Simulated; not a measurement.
**Zr: response to strain**

Aim: deform Zr (equal xx and yy strain of +2 %) and compute stress, forces and field gradients with LAPW, PAW and all-electron datasets made for the crystal.

Program: an electronic-structure code. Level of theory: DFT PBE, scalar-relativistic. These are calculated values, not measurements.

### 1 The structure to begin with

The structure is hexagonal, space group P6_3/mmc (No. 194). Conventional cell: a = 3.232 Å, b = 3.232 Å, c = 5.147 Å, α = 90.00°, β = 90.00°, γ = 120.00°. Zr (site symmetry -6m2) is surrounded by 12 Zr at 3.18 to 3.23 Å.

Structure file:

```xyz
2
Lattice="3.2320 0.0000 0.0000 -1.6160 2.7990 0.0000 0.0000 0.0000 5.1470" Properties=species:S:1:pos:R:3 pbc="T T T"
Zr    0.0000    1.8660    1.2868
Zr    1.6160    0.9330    3.8603
```

Atoms are numbered in the order of the input: Zr1, Zr2.

### 2 The deformed structure

Space group P6_3/mmc before, P6_3/mmc after.

### 3 LAPW, all electrons

input.yaml

```yaml
crystal:
  lattice:
    - [3.296638187, 0.0, 0.0]
    - [-1.6483190934, 2.8549724169, 0.0]
    - [0.0, 0.0, 5.147]
  atoms:
    - { symbol: Zr, position: [0.3333333333, 0.6666666667, 0.25] }
    - { symbol: Zr, position: [0.6666666667, 0.3333333333, 0.75] }
kpoints:
  mp_grid: { grid: [13, 13, 7] }
  band_path:
    path:
      - [0.0, 0.0, 0.0]
      - [0.5, 0.0, 0.0]
      - [0.3333333333, 0.3333333333, 0.0]
      - [0.0, 0.0, 0.0]
      - [0.0, 0.0, 0.5]
      - [0.5, 0.0, 0.5]
      - [0.3333333333, 0.3333333333, 0.5]
      - [0.0, 0.0, 0.5]
      - [0.5, 0.0, 0.5]
    npoints: 5
scf:
  occupations: { method: fermi_dirac, width: 0.08 }
hamiltonian:
  xc: pbe
  pseudopotentials: { kind: all_electron, lapw: { basis_error: 0.001 } }
output:
  forces: true
  stress: true
  eigenvalues: true
```

The run is started by

```console
> dft run input.yaml --threads 1 --pin off --max-ram 3072MiB --backend cpu --events-out ev --progress --plain --runs-dir out
```

Output, shortened:

```text
LAPW: plane waves up to 6.703 Å⁻¹, error target 1.0e-3 eV per atom; small_component_spin mean_spin; Zr in spheres of 1.600 Å, 22 of its electrons in bands, Dirac shells []
[...]
Pseudopotentials: kind: all_electron
Pseudopotential: Zr, LAPW, valence charge 22, Koelling and Harmon's equation, gaussian nucleus
Functional definition: PBE
[...]
Crystal: 2 atoms, lattice volume = 48.443 Å³
Basis set: ecut = 171.16627937356174 eV, 251 PW (Γ), exchange–correlation at level 2
Bands: 27, of which v1, the nominal top of the filled ones, is band 22 counted from 1 (21 counted from 0)
Symmetry: 24 space group operations
Space group: P63/mmc (ITA 194), of the structure as read, at distance tolerance 3.6e-5 Å
k-points: 84 of 1183
[...]
SCF iter   1: F=—  HF=-195854.403112 eV  |F-HF|=—  |Δ(HF+E_count)|=         —  Δρ=1.90e-2  dr2=1.67e-1  ethr=3.78e-4  ⟨swp⟩=2.7  Hψ=15039  notcnv=0
[...]
the basis was enlarged: its passes take 309.3 KiB over the memory plan, 1 of 1 planned eigensolver slots
[...]
SCF iter   8: F=-195854.223561 eV  HF=-195854.223561 eV  |F-HF|=6.46e-9  |Δ(HF+E_count)|=   3.90e-8  Δρ=8.28e-6  dr2=3.81e-8  ethr=9.02e-10  ⟨swp⟩=2.2  Hψ=7087  notcnv=0
[...]
NSCF: frozen V_eff on 41 k-points
SCF converged after 8 iterations
Free energy (F): -195854.223561 eV
[...]
E sigma→0 (E₀):  -195854.200621 eV
Entropy (-TS):   -0.045879 eV (-22.939 meV/atom)
Fermi energy:    15.071820 eV
[...]
--- Forces (eV/Å), atoms counted from 1 ---
  atom   1  Zr     0.00000000    -0.00000000     0.00000000
  atom   2  Zr    -0.00000000     0.00000000     0.00000000
[...]
--- Stress (GPa, compression-positive) ---
       -3.635191      -0.000000       0.000000
        0.000000      -3.635191       0.000000
        0.000000       0.000000      -1.538271
  P = ⅓ Tr σ = -2.9362 GPa (-29.362 kbar)
--- Band table (eV; the first three rows and the last of 84) ---
[...]
```

It took 16 s on 1 thread of AMD EPYC 7B13 (Zen 3), shared host; peak memory 0.39 GiB.

In short: pressure -2.94 GPa; no gap.

### 4 PAW on the default files

input.yaml

```yaml
crystal:
  lattice:
    - [3.296638187, 0.0, 0.0]
    - [-1.6483190934, 2.8549724169, 0.0]
    - [0.0, 0.0, 5.147]
  atoms:
    - { symbol: Zr, position: [0.3333333333, 0.6666666667, 0.25] }
    - { symbol: Zr, position: [0.6666666667, 0.3333333333, 0.75] }
kpoints:
  mp_grid: { grid: [13, 13, 7] }
scf:
  occupations: { method: fermi_dirac, width: 0.08 }
hamiltonian:
  xc: pbe
  pseudopotentials: { kind: paw }
output:
  forces: true
  stress: true
  eigenvalues: true
  efg: { contact_densities: true }
  write_density: true
  write_potential: true
  elf: true
  volumetric_format: npy
```

The run is started by

```console
> dft run input.yaml --threads 1 --pin off --max-ram 3072MiB --backend cpu --events-out ev --progress --plain --runs-dir out
```

Output, shortened:

```text
Zr: output.efg is read without spin–orbit coupling, which moves field gradients at and beside such atoms by some per cent and up to a factor of two; PAW files take it under magnetization.noncollinear and magnetization.spin_orbit
[...]
Pseudopotentials: kind: paw
Pseudopotential: Zr, paw, valence charge 12, recommended cutoff 420 eV (normal)
Functional definition: PBE
[...]
Crystal: 2 atoms, lattice volume = 48.443 Å³
Basis set: ecut = 420 eV, 965 PW (Γ), exchange–correlation on 48×48×72 points (8 copies of the dense FFT grid, shifted against one another)
Bands: 16, of which v1, the nominal top of the filled ones, is band 12 counted from 1 (11 counted from 0)
Symmetry: 24 space group operations
Space group: P63/mmc (ITA 194), of the structure as read, at distance tolerance 3.6e-5 Å
k-points: 84 of 1183
[...]
  atom   1  Zr     0.00000000    -0.00000000     0.00000000
  atom   2  Zr     0.00000000     0.00000000     0.00000000
[...]
--- Stress (GPa, compression-positive) ---
       -3.654132      -0.000000       0.000000
       -0.000000      -3.654132       0.000000
        0.000000       0.000000      -1.556653
  P = ⅓ Tr σ = -2.9550 GPa (-29.550 kbar)
--- PAW observables at the nuclei: V_zz in 10²¹ V/m², potentials from the cell's mean, atoms counted from 1 ---
  atom   1  Zr V_zz =    +4.723731   η = 0.0000   by run symmetry: allowed
            electrostatic potential = -5927.391529 V   contact ρ = 490536.480044 e/Å³
  atom   2  Zr V_zz =    +4.723731   η = 0.0000   by run symmetry: allowed
            electrostatic potential = -5927.391529 V   contact ρ = 490536.480044 e/Å³
--- Band table (eV; the first three rows and the last of 84) ---
  k-point 0: bands = ["-35.5341", "-35.3928", "-14.0124", "-13.2485", "-13.2485", "-13.1093", "-13.1093", "-13.0903", "7.8007", "10.4620", "14.1940", "14.1940", "14.5298", "14.5643", "14.8928", "14.8928"]
[...]
```

It took 4.1 s on 1 thread of AMD EPYC 7B13 (Zen 3), shared host; peak memory 0.45 GiB.

This run gives: pressure -2.95 GPa; no gap; Vzz Zr1 4.72 (η = 0.00) (10²¹ V/m²).

Density in a lattice plane of the grid's cell (edges 3.30 and 5.15 Å, at 0.333 of the third edge), which holds Zr.

Values in e/Å³, 12 rows by 8 columns:
```
0.17 0.15 0.15 0.21 0.55 1.12 0.96 0.38
0.27 0.16 0.17 0.49 2.20 3.75 3.49 1.42
0.37 0.16 0.19 0.76 3.27 3.47 3.90 2.28
0.27 0.16 0.17 0.49 2.20 3.75 3.49 1.42
0.17 0.15 0.15 0.21 0.55 1.12 0.96 0.38
0.15 0.15 0.15 0.16 0.19 0.23 0.22 0.17
0.17 0.20 0.20 0.17 0.17 0.18 0.18 0.17
0.27 0.45 0.41 0.25 0.19 0.18 0.18 0.19
0.37 0.70 0.63 0.31 0.20 0.19 0.19 0.21
0.27 0.45 0.41 0.25 0.19 0.18 0.18 0.19
0.17 0.20 0.20 0.17 0.17 0.18 0.18 0.17
0.15 0.15 0.15 0.16 0.19 0.23 0.22 0.17
```
Columns run along the first of these edges and rows up along the second, over one cell in 8 and 12 even steps from the bottom left corner. Atoms in the plane (fractional): Zr at (0.67, 0.75).

ELF in the same plane.

Ten even steps from ' ' (0.15) to '@' (0.79):
```
..--====--::      ::----::..    
  ..--==::    ..==##%%%%##++::  
    ::--..  ..++%%@@@@@@@@@@**::
    ....    --##@@%%++==##@@@@++
..  ....    ==%%@@**..  ==@@@@**
    ....    --##@@%%++==##@@@@++
    ::--..  ..++%%@@@@@@@@@@**::
  ..--==::    ..==##%%%%##++::  
..--====--::      ::----::..    
::::----::::....................
....      ....::--==========--::
            ..::==**######++--..
    ....      ..==**%%%%##++::  
  ::----::..  ..--**%%%%##==..  
..::====--::  ..--**%%%%##==..  
  ::----::..  ..--**%%%%##==..  
    ....      ..==**%%%%##++::  
            ..::==**######++--..
....      ....::--==========--::
::::----::::....................
```
Columns run along the first of these edges and rows up along the second, over one cell in 16 and 20 even steps from the bottom left corner. Atoms in the plane (fractional): Zr at (0.67, 0.75).

Both are smooth fields of the valence electrons: close to the nuclei they are not physical.

Outside the cores ELF peaks at 0.73 between the atoms, 2.3 Å from Zr.

### 5 Datasets made for this crystal

Changes to input.yaml since step 4:

```diff
@@ -14,3 +14,3 @@
   xc: pbe
-  pseudopotentials: { kind: paw }
+  pseudopotentials: { kind: all_electron, datasets: crystal }
 output:
@@ -20,5 +20 @@
   efg: { contact_densities: true }
-  write_density: true
-  write_potential: true
-  elf: true
-  volumetric_format: npy
```

The run is started by

```console
> dft run input.yaml --threads 1 --pin off --max-ram 3072MiB --backend cpu --events-out ev --progress --plain --runs-dir out
```

Output, shortened:

```text
[...]
band count auto-derived: 21 (N_el = 24.0; filled up to band 12; 16 by the electrons, moments and atoms)
Zr: output.efg is read without spin–orbit coupling, which moves field gradients at and beside such atoms by some per cent and up to a factor of two; PAW files take it under magnetization.noncollinear and magnetization.spin_orbit
[...]
Pseudopotentials: kind: all_electron
Pseudopotential: Zr, paw, valence charge 12, recommended cutoff 220 eV (normal), Koelling and Harmon's equation, gaussian nucleus
Functional definition: PBE
[...]
Crystal: 2 atoms, lattice volume = 48.443 Å³
Basis set: ecut = 220 eV, 337 PW (Γ), exchange–correlation on 32×32×50 points (8 copies of the dense FFT grid, shifted against one another)
Bands: 21, of which v1, the nominal top of the filled ones, is band 12 counted from 1 (11 counted from 0)
Symmetry: 24 space group operations
[...]
  atom   1  Zr    -0.00000000    -0.00000000     0.00000000
  atom   2  Zr     0.00000000     0.00000000     0.00000000
[...]
--- Stress (GPa, compression-positive) ---
       -3.635783      -0.000000       0.000000
        0.000000      -3.635783       0.000000
        0.000000       0.000000      -1.538438
  P = ⅓ Tr σ = -2.9367 GPa (-29.367 kbar)
--- PAW observables at the nuclei: V_zz in 10²¹ V/m², potentials from the cell's mean, atoms counted from 1 ---
  atom   1  Zr V_zz =    +4.706074   η = 0.0000   by run symmetry: allowed
            electrostatic potential = -5927.393307 V   contact ρ = 490603.274600 e/Å³
  atom   2  Zr V_zz =    +4.706074   η = 0.0000   by run symmetry: allowed
            electrostatic potential = -5927.393307 V   contact ρ = 490603.274600 e/Å³
--- Band table (eV; the first three rows and the last of 84) ---
  k-point 0: bands = ["-33.8363", "-33.6950", "-12.3144", "-11.5514", "-11.5514", "-11.4122", "-11.4122", "-11.3922", "9.4985", "12.1604", "15.8917", "15.8917", "16.2279", "16.2616", "16.5905", "16.5905", "17.0015", "17.0015", "19.2974"]
[...]
```

It took 8.3 s on 1 thread of AMD EPYC 7B13 (Zen 3), shared host; peak memory 0.44 GiB.

This run gives: pressure -2.94 GPa; no gap; Vzz Zr1 4.71 (η = 0.00) (10²¹ V/m²).

### 6 Stress and forces compared

Stress (GPa, compression positive):

```
          method     xx     yy     zz    yz    xz    xy
            LAPW  -3.64  -3.64  -1.54  0.00  0.00  0.00
             PAW  -3.65  -3.65  -1.56  0.00  0.00  0.00
crystal datasets  -3.64  -3.64  -1.54  0.00  0.00  0.00
```

| method | pressure (GPa) | Vzz Zr1 (10²¹ V/m²) | SCF cycles, all passes |
| --- | --- | --- | --- |
| LAPW | -2.94 | – | 8 |
| PAW | -2.95 | 4.72 | 6 |
| crystal datasets | -2.94 | 4.71 | 7 |

### 7 Results

```
                                 quantity                                              value
                                 pressure  LAPW -2.94, PAW -2.95, crystal datasets -2.94 GPa
largest shear or deviatoric stress (LAPW)                                           1.40 GPa
```

In words: The largest part of the stress beyond the pressure is 1.40 GPa in size, in the zz component; the atoms are carried along and not relaxed. No run of the undeformed cell stands beside it, so the pressure holds what the given cell had before the change. PAW: stress within 0.02 GPa of LAPW. Crystal datasets: stress within 0.01 GPa of LAPW.
